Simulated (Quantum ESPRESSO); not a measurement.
# MoPd (P-6m2) in Quantum ESPRESSO: settings compared

The runs below take MoPd through relaxation of cell and atoms, with PBEsol, PBEsol+D3, PBEsol+D3(BJ), PBEsol+rVV10, PBEsol+D4.

Program: Quantum ESPRESSO 7.5. These are calculated values, not measurements. Logs are shortened: lines on timing, memory, paths and dates and some standing lists are left out, and cuts for length are marked.

## (1) The crystal as given

The structure is hexagonal, space group P-6m2 (No. 187). The conventional cell has a = 2.794 Å, b = 2.794 Å, c = 4.566 Å, α = 90.00°, β = 90.00°, γ = 120.00°. Pd (site symmetry -6m2) is surrounded by 6 Pd at 2.79 Å and 6 Mo at 2.80 Å. Mo (site symmetry -6m2) has 6 Mo at 2.79 Å and 6 Pd at 2.80 Å as nearest neighbours.

The cell comes from a database or a generator and needn't be the stable form of this composition.

## (2) Relaxation of cell and atoms, PBEsol

Input file run.py:

```python
import numpy as np
from ase.calculators.espresso import Espresso, EspressoProfile
from ase.io import read

atoms = read('POSCAR')

input_data = {
    'control': {'calculation': 'scf', 'prefix': 'pwscf', 'outdir': './tmp', 'tprnfor': True, 'tstress': True, 'disk_io': 'low'},
    'system': {'ecutwfc': 45.0, 'ecutrho': 360.0, 'nbnd': 22, 'occupations': 'smearing', 'smearing': 'fd', 'degauss': 0.00367493},
    'electrons': {'conv_thr': 4e-10, 'electron_maxstep': 120, 'mixing_beta': 0.5},
}
pseudopotentials = {'Mo': 'mo_pbesol_v1.uspp.F.UPF', 'Pd': 'pd_pbesol_v1.4.uspp.F.UPF'}
profile = EspressoProfile(command='mpirun -n 2 pw.x -nk 2', pseudo_dir='pseudo')
dft = Espresso(profile=profile, input_data=input_data, pseudopotentials=pseudopotentials, kpts=(11, 11, 6), koffset=(0, 0, 0))
atoms.calc = dft

from ase.optimize import BFGS
from ase.filters import FrechetCellFilter
done = BFGS(FrechetCellFilter(atoms), trajectory='opt.traj').run(fmax=0.02, steps=30)
print('converged', done)
print('cell (A)', np.round(atoms.cell.cellpar(), 5))
print(f'energy {atoms.get_potential_energy():.8f} eV')
print('forces (eV/A)')
print(np.round(atoms.get_forces(), 6))
print('stress (eV/A^3, Voigt)')
print(np.round(atoms.get_stress(), 8))
print(f'Fermi level {dft.get_fermi_level():.4f} eV')
```

Input file POSCAR:

```
MoPd
1.0
    2.7938960766      0.0000000000      0.0000000000
   -1.3969480383      2.4195849779      0.0000000000
    0.0000000000      0.0000000000      4.5663710000
Pd Mo
1 1
Direct
    0.3333333333      0.6666666667      0.0000000000
    0.6666666667      0.3333333333      0.5000000000
```

Potentials or basis: GBRV 1.5 PBEsol.

The run is started by

```console
$ OMP_NUM_THREADS=1 python run.py
```

The log of the run:

```text
Step          Energy          fmax
BFGS:    0    -4598.385285        1.032932
BFGS:    1    -4598.418866        0.564680
BFGS:    2    -4598.430714        0.042077
BFGS:    3    -4598.430913        0.004638
converged True
cell (A) [  2.75071   2.75071   4.49541  90.       90.      120.     ]
energy -4598.43091321 eV
forces (eV/A)
[[-0. -0.  0.]
 [ 0.  0.  0.]]
stress (eV/A^3, Voigt)
[-1.4690e-05 -1.4690e-05  3.1493e-04 -0.0000e+00 -0.0000e+00 -0.0000e+00]
Fermi level 21.0063 eV
```

espresso.pwi:

```text
&CONTROL
   calculation      = 'scf'
   tstress          = .true.
   tprnfor          = .true.
   outdir           = './tmp'
   prefix           = 'pwscf'
   disk_io          = 'low'
   pseudo_dir       = 'pseudo'
/
&SYSTEM
   nbnd             = 22
   ecutwfc          = 45.0
   ecutrho          = 360.0
   occupations      = 'smearing'
   degauss          = 0.00367493
   smearing         = 'fd'
   ntyp             = 2
   nat              = 2
   ibrav            = 0
/
&ELECTRONS
   electron_maxstep = 120
   conv_thr         = 4e-10
   mixing_beta      = 0.5
/
&IONS
/
&CELL
/
&FCP
/
&RISM
/
ATOMIC_SPECIES
Pd 106.42 pd_pbesol_v1.4.uspp.F.UPF
Mo 95.95 mo_pbesol_v1.uspp.F.UPF

K_POINTS automatic
11 11 6  0 0 0

CELL_PARAMETERS angstrom
2.75070876441666 -0.00000000000000 -0.00000000000000
-1.37535438220833 2.38218366842759 -0.00000000000000
-0.00000000000000 -0.00000000000000 4.49540625389880

ATOMIC_POSITIONS angstrom
Pd -0.0000000001 1.5881224457 -0.0000000000  
Mo 1.3753543823 0.7940612227 2.2477031269
```

espresso.pwo:

```text
This program is part of the open-source Quantum ESPRESSO suite
     for quantum simulation of materials; please cite
         "P. Giannozzi et al., J. Phys.:Condens. Matter 21 395502 (2009);
         "P. Giannozzi et al., J. Phys.:Condens. Matter 29 465901 (2017);
         "P. Giannozzi et al., J. Chem. Phys. 152 154105 (2020);
     in publications or presentations arising from this work. More details at

Warning: card &CELL ignored
Warning: card &FCP ignored
Warning: card &RISM ignored

     Message from routine setup:
     using ibrav=0 with symmetry is DISCOURAGED, use correct ibrav instead

     K-points division:     npool     =       2
     Subspace diagonalization in iterative solution of the eigenvalue problem:
     a serial algorithm will be used

     G-vector sticks info
     --------------------
     sticks:   dense  smooth     PW     G-vecs:    dense   smooth      PW
     Sum         673     337    109                22923     8101    1449

     Using Slab Decomposition

     bravais-lattice index     =            0
     lattice parameter (alat)  =       5.1981  a.u.
     unit-cell volume          =     198.7858 (a.u.)^3
     number of atoms/cell      =            2
     number of atomic types    =            2
     number of electrons       =        30.00
     number of Kohn-Sham states=           22
     kinetic-energy cutoff     =      45.0000  Ry
     charge density cutoff     =     360.0000  Ry
     scf convergence threshold =      4.0E-10
     mixing beta               =       0.5000
     number of iterations used =            8  plain     mixing
     Exchange-correlation= SLA  PW   PSX  PSC
                           (   1   4  10   8   0   0   0)

     celldm(1)=   5.198086  celldm(2)=   0.000000  celldm(3)=   0.000000
     celldm(4)=   0.000000  celldm(5)=   0.000000  celldm(6)=   0.000000

     crystal axes: (cart. coord. in units of alat)
               a(1) = (   1.000000  -0.000000  -0.000000 )
               a(2) = (  -0.500000   0.866025  -0.000000 )
               a(3) = (  -0.000000  -0.000000   1.634272 )

     reciprocal axes: (cart. coord. in units 2 pi/alat)
               b(1) = (  1.000000  0.577350  0.000000 )
               b(2) = (  0.000000  1.154701  0.000000 )
               b(3) = (  0.000000  0.000000  0.611893 )

     PseudoPot. # 1 for Pd read from file:
     pd_pbesol_v1.4.uspp.F.UPF
     Pseudo is Ultrasoft + core correction, Zval = 16.0
     Generated by new atomic code, or converted to UPF format
     Using radial grid of  887 points,  6 beta functions with:
                l(1) =   0
                l(2) =   0
                l(3) =   1
                l(4) =   1
                l(5) =   2
                l(6) =   2
     Q(r) pseudized with  8 coefficients,  rinner =    1.130   1.130   1.130
                                                       1.130   1.130

     PseudoPot. # 2 for Mo read from file:
     mo_pbesol_v1.uspp.F.UPF
     Pseudo is Ultrasoft + core correction, Zval = 14.0
     Generated by new atomic code, or converted to UPF format
     Using radial grid of  889 points,  6 beta functions with:
                l(1) =   0
                l(2) =   0
                l(3) =   1
                l(4) =   1
                l(5) =   2
                l(6) =   2
     Q(r) pseudized with  6 coefficients,  rinner =    1.000   1.000   1.000
                                                       1.000   1.000

     atomic species   valence    mass     pseudopotential
     Pd               16.00   106.42000     Pd( 1.00)
     Mo               14.00    95.95000     Mo( 1.00)

     12 Sym. Ops. (no inversion) found

   Cartesian axes

     site n.     atom                  positions (alat units)
         1        Pd     tau(   1) = (  -0.0000000   0.5773503  -0.0000000  )
         2        Mo     tau(   2) = (   0.5000000   0.2886751   0.8171360  )

     number of k points=    64  Fermi-Dirac smearing, width (Ry)=  0.0037
                       cart. coord. in units 2pi/alat
        k(    1) = (   0.0000000   0.0000000   0.0000000), wk =   0.0027548
        k(    2) = (   0.0000000   0.0000000   0.1019822), wk =   0.0055096
        k(    3) = (   0.0000000   0.0000000   0.2039644), wk =   0.0055096
        k(    4) = (   0.0000000   0.0000000  -0.3059466), wk =   0.0027548
        k(    5) = (   0.0000000   0.1049728   0.0000000), wk =   0.0165289
        k(    6) = (   0.0000000   0.1049728   0.1019822), wk =   0.0330579
[... 56 lines left out ...]
        k(   63) = (   0.2727273   0.5773503   0.2039644), wk =   0.0330579
        k(   64) = (   0.2727273   0.5773503  -0.3059466), wk =   0.0165289

     Dense  grid:    22923 G-vectors     FFT dimensions: (  32,  32,  54)

     Smooth grid:     8101 G-vectors     FFT dimensions: (  24,  24,  40)

     Initial potential from superposition of free atoms

     starting charge      29.4990, renormalised to      30.0000

     negative rho (up, down):  7.520E-02 0.000E+00
     Starting wfcs are   25 randomized atomic wfcs

     Self-consistent Calculation

     iteration #  1     ecut=    45.00 Ry     beta= 0.50
     Davidson diagonalization with overlap
     ethr =  1.00E-02,  avg # of iterations =  4.3

     negative rho (up, down):  7.407E-02 0.000E+00

     total energy              =    -334.07966892 Ry
     estimated scf accuracy    <       6.47548045 Ry

     iteration #  2     ecut=    45.00 Ry     beta= 0.50
     Davidson diagonalization with overlap
     ethr =  1.00E-02,  avg # of iterations =  2.9

     negative rho (up, down):  7.731E-02 0.000E+00

     total energy              =    -336.49530404 Ry
     estimated scf accuracy    <      19.99181792 Ry

     iteration #  3     ecut=    45.00 Ry     beta= 0.50
     Davidson diagonalization with overlap
     ethr =  1.00E-02,  avg # of iterations =  2.1

     negative rho (up, down):  7.784E-02 0.000E+00

     total energy              =    -337.84091680 Ry
     estimated scf accuracy    <       1.72431079 Ry

     iteration #  4     ecut=    45.00 Ry     beta= 0.50
     Davidson diagonalization with overlap
     ethr =  5.75E-03,  avg # of iterations =  1.2
[... 64 lines left out ...]
     negative rho (up, down):  7.842E-02 0.000E+00

     total energy              =    -337.97846782 Ry
     estimated scf accuracy    <       0.00000007 Ry

     iteration # 12     ecut=    45.00 Ry     beta= 0.50
     Davidson diagonalization with overlap
     ethr =  2.49E-11,  avg # of iterations =  2.0

     negative rho (up, down):  7.842E-02 0.000E+00

     total energy              =    -337.97846783 Ry
     estimated scf accuracy    <          9.3E-09 Ry

     iteration # 13     ecut=    45.00 Ry     beta= 0.50
     Davidson diagonalization with overlap
     ethr =  2.49E-11,  avg # of iterations =  1.0

     negative rho (up, down):  7.842E-02 0.000E+00

     End of self-consistent calculation

          k = 0.0000 0.0000 0.0000 (  1015 PWs)   bands (ev):

   -40.0097 -29.9486 -29.4890 -29.4890 -14.2031 -13.3485 -13.3485  13.2297
    15.0739  17.6082  17.6082  18.3896  18.6717  18.6717  20.3643  20.3643
    21.7051  23.3743  23.3743  30.1815  35.0242  37.6250

          k = 0.0000 0.0000 0.1020 (  1020 PWs)   bands (ev):

   -40.0103 -29.9463 -29.4890 -29.4890 -14.2111 -13.3486 -13.3486  13.5058
    15.1498  17.5741  17.5741  18.2299  18.6180  18.6180  20.4957  20.4957
    20.9234  23.3780  23.3780  31.2293  34.7940  37.4833

          k = 0.0000 0.0000 0.2040 (  1032 PWs)   bands (ev):

   -40.0113 -29.9416 -29.4890 -29.4890 -14.2271 -13.3490 -13.3490  14.2136
    15.3324  17.5210  17.5210  17.7527  18.4973  18.4973  19.5815  20.7817
    20.7817  23.3562  23.3562  33.2244  34.6299  37.1022

          k = 0.0000 0.0000-0.3059 (  1038 PWs)   bands (ev):

   -40.0118 -29.9393 -29.4890 -29.4890 -14.2351 -13.3492 -13.3492  14.7192
    15.4822  17.2739  17.5014  17.5014  18.4321  18.4321  19.0165  20.9383
    20.9383  23.3275  23.3275  34.1420  34.5639  38.1110

          k = 0.0000 0.1050 0.0000 (  1035 PWs)   bands (ev):

   -39.9937 -29.9450 -29.5144 -29.4952 -14.1889 -13.4563 -13.3727  13.5173
    15.2788  17.4257  17.7843  18.3679  18.5866  18.5963  20.1610  20.6480
    20.9617  23.3713  24.4771  30.1490  35.6513  37.9982
[... 333 lines left out ...]
   -39.7798 -29.8969 -29.7385 -29.6780 -14.3630 -14.1146 -13.9985  15.6607
    16.4331  16.8009  17.2135  17.3589  19.1157  20.0410  21.5587  22.1128
    22.2384  26.8457  27.8075  28.8681  34.3091  34.4404

          k = 0.2727 0.5774 0.1020 (  1006 PWs)   bands (ev):

   -39.7796 -29.8972 -29.7389 -29.6782 -14.3618 -14.1142 -13.9966  15.7691
    16.4670  16.6975  16.9922  17.5196  19.1369  20.1443  21.3427  21.7342
    22.4789  27.2354  27.8563  29.2350  33.1555  33.4903

          k = 0.2727 0.5774 0.2040 (  1012 PWs)   bands (ev):

   -39.7794 -29.8979 -29.7396 -29.6786 -14.3594 -14.1133 -13.9929  15.9522
    16.4443  16.6672  16.7921  17.6455  19.1571  20.2637  20.6404  21.4572
    22.9675  27.2317  28.5795  30.2864  31.9593  32.2418

          k = 0.2727 0.5774-0.3059 (  1022 PWs)   bands (ev):

   -39.7793 -29.8983 -29.7400 -29.6788 -14.3582 -14.1128 -13.9911  16.0643
    16.2299  16.7635  16.8850  17.6424  19.1930  19.9027  20.6906  21.3057
    23.2567  26.9585  29.6661  30.3072  31.8083  31.8201

     the Fermi energy is    21.0063 ev

!    total energy              =    -337.97846783 Ry
     estimated scf accuracy    <          1.4E-11 Ry
     smearing contrib. (-TS)   =      -0.00076297 Ry
     internal energy E=F+TS    =    -337.97770486 Ry

     The total energy is F=E-TS. E is the sum of the following terms:
     one-electron contribution =     -59.44683743 Ry
     hartree contribution      =      52.90928971 Ry
     xc contribution           =     -50.39002092 Ry
     ewald contribution        =    -281.05013622 Ry

     convergence has been achieved in  13 iterations

     negative rho (up, down):  7.842E-02 0.000E+00

     Forces acting on atoms (cartesian axes, Ry/au):

     atom    1 type  1   force =    -0.00000000   -0.00000000    0.00000000
     atom    2 type  2   force =     0.00000000    0.00000000    0.00000000

     Total force =     0.000000     Total SCF correction =     0.000000

     Computing stress (Cartesian axis) and pressure

     negative rho (up, down):  7.842E-02 0.000E+00
          total   stress  (Ry/bohr**3)                   (kbar)     P=       -0.15
   0.00000016   0.00000000   0.00000000            0.02        0.00        0.00
   0.00000000   0.00000016   0.00000000            0.00        0.02        0.00
   0.00000000  -0.00000000  -0.00000343            0.00       -0.00       -0.50

=------------------------------------------------------------------------------=
   JOB DONE.
=------------------------------------------------------------------------------=
```

Run time: 70 s. Hardware: 2 MPI ranks of Arm Neoverse V1, shared host; peak memory 0.2 GiB.

Results:

| Quantity | Value |
| --- | --- |
| Free energy | -4598.4313 eV |
| Relaxed volume | 14.73 Å³/atom |
| Relaxed cell | a = 2.751 Å, b = 2.751 Å, c = 4.495 Å, α = 90.00°, β = 90.00°, γ = 120.00° |
| Space group after relaxing (to 0.05 Å) | P-6m2 (No. 187) |
| Energy gained by relaxing | 22.8 meV/atom |
| Ionic steps | 4 |
| Pressure after relaxing | 0.0 GPa |
| Band gap on the k mesh | none (metal or under the smearing width) |

Step by step:
| step | energy change (eV) | largest force (eV/Å) | pressure (GPa) | volume (Å³) |
| --- | --- | --- | --- | --- |
| 1 | 0.0000 | 0.0000 | -10.72 | 30.87 |
| 2 | -0.0336 | 0.0000 | -5.97 | 30.19 |
| 3 | -0.0454 | 0.0000 | 0.44 | 29.41 |
| 4 | -0.0456 | 0.0000 | -0.02 | 29.46 |

Final structure:
```yaml
crystal:
  lattice:
    - [2.75071, 0.00000, 0.00000]
    - [-1.37535, 2.38218, 0.00000]
    - [0.00000, 0.00000, 4.49541]
  atoms:
    - { symbol: Pd, position: [0.33333, 0.66667, 0.00000] }
    - { symbol: Mo, position: [0.66667, 0.33333, 0.50000] }
```

## (3) Relaxation of cell and atoms, PBEsol+D3

run.py, as its differences from that of step 2:

```diff
@@ -8,3 +8,3 @@
     'control': {'calculation': 'scf', 'prefix': 'pwscf', 'outdir': './tmp', 'tprnfor': True, 'tstress': True, 'disk_io': 'low'},
-    'system': {'ecutwfc': 45.0, 'ecutrho': 360.0, 'nbnd': 22, 'occupations': 'smearing', 'smearing': 'fd', 'degauss': 0.00367493},
+    'system': {'ecutwfc': 45.0, 'ecutrho': 360.0, 'nbnd': 22, 'occupations': 'smearing', 'smearing': 'fd', 'degauss': 0.00367493, 'vdw_corr': 'grimme-d3', 'dftd3_version': 3},
     'electrons': {'conv_thr': 4e-10, 'electron_maxstep': 120, 'mixing_beta': 0.5},
@@ -16,5 +16,5 @@
 
-from ase.optimize import BFGS
+from ase.optimize import FIRE
 from ase.filters import FrechetCellFilter
-done = BFGS(FrechetCellFilter(atoms), trajectory='opt.traj').run(fmax=0.02, steps=30)
+done = FIRE(FrechetCellFilter(atoms), trajectory='opt.traj').run(fmax=0.02, steps=30)
 print('converged', done)
```

POSCAR is that of step 2.

Potentials or basis: GBRV 1.5 PBEsol.

The run is started by

```console
$ OMP_NUM_THREADS=1 python run.py
```

Run time: 5.5 min. Hardware: 2 MPI ranks of Arm Neoverse V1, shared host; peak memory 0.22 GiB.

The run converged. Its results:

| Item | Value |
| --- | --- |
| Free energy | -4599.2129 eV |
| Relaxed volume | 14.48 Å³/atom |
| Relaxed cell | a = 2.735 Å, b = 2.735 Å, c = 4.472 Å, α = 90.00°, β = 90.00°, γ = 120.00° |
| Space group after relaxing (to 0.05 Å) | P-6m2 (No. 187) |
| Energy gained by relaxing | 44.0 meV/atom |
| Ionic steps | 18 |
| Pressure after relaxing | -0.1 GPa |
| Band gap on the k mesh | none (metal or under the smearing width) |

Step by step:
| step | energy change (eV) | largest force (eV/Å) | pressure (GPa) | volume (Å³) |
| --- | --- | --- | --- | --- |
| 1 | 0.0000 | 0.0000 | -14.70 | 30.87 |
| 2 | -0.0491 | 0.0000 | -10.33 | 30.22 |
| 3 | -0.0874 | 0.0000 | -1.81 | 29.16 |
| 4 | -0.0608 | 0.0000 | 9.05 | 28.06 |
| 5 | -0.0655 | 0.0000 | 8.14 | 28.14 |
| 6 | -0.0733 | 0.0000 | 6.44 | 28.30 |
| 7 | -0.0812 | 0.0000 | 4.16 | 28.52 |
| 8 | -0.0866 | 0.0000 | 1.59 | 28.79 |
| 9 | -0.0880 | 0.0000 | -1.02 | 29.07 |
| 10 | -0.0880 | 0.0000 | -1.00 | 29.07 |
| 11 | -0.0880 | 0.0000 | -0.95 | 29.06 |
| 12 | -0.0880 | 0.0000 | -0.89 | 29.05 |
| 13 | -0.0880 | 0.0000 | -0.80 | 29.04 |
| 14 | -0.0880 | 0.0000 | -0.70 | 29.03 |
| 15 | -0.0880 | 0.0000 | -0.57 | 29.02 |
| 16 | -0.0880 | 0.0000 | -0.44 | 29.00 |
| 17 | -0.0880 | 0.0000 | -0.28 | 28.99 |
| 18 | -0.0880 | 0.0000 | -0.10 | 28.97 |

Final structure:
```cif
data_structure
_symmetry_space_group_name_H-M 'P 1'
_symmetry_Int_Tables_number 1
_cell_length_a 2.7348
_cell_length_b 2.7348
_cell_length_c 4.4721
_cell_angle_alpha 90.000
_cell_angle_beta 90.000
_cell_angle_gamma 120.000
_cell_volume 28.97
loop_
_atom_site_label
_atom_site_type_symbol
_atom_site_fract_x
_atom_site_fract_y
_atom_site_fract_z
_atom_site_occupancy
Pd1 Pd 0.33333 0.66667 0.00000 1
Mo1 Mo 0.66667 0.33333 0.50000 1
```

Levels at points of the mesh, in eV from the Fermi level:
| k point | band 12 | band 13 | band 14 | band 15 | band 16 | band 17 | band 18 | band 19 |
| --- | --- | --- | --- | --- | --- | --- | --- | --- |
| (0.00, 0.00, 0.00) | -2.68 | -2.38 | -2.38 | -0.67 | -0.67 | 0.70 | 2.42 | 2.42 |
| (0.00, 0.00, -0.50) | -3.59 | -2.63 | -2.63 | -2.05 | -0.07 | -0.07 | 2.38 | 2.38 |

Caveat: pairwise dispersion overbinds metals, which lowers pressure and volume.

(Continued in part 2 of 2.)
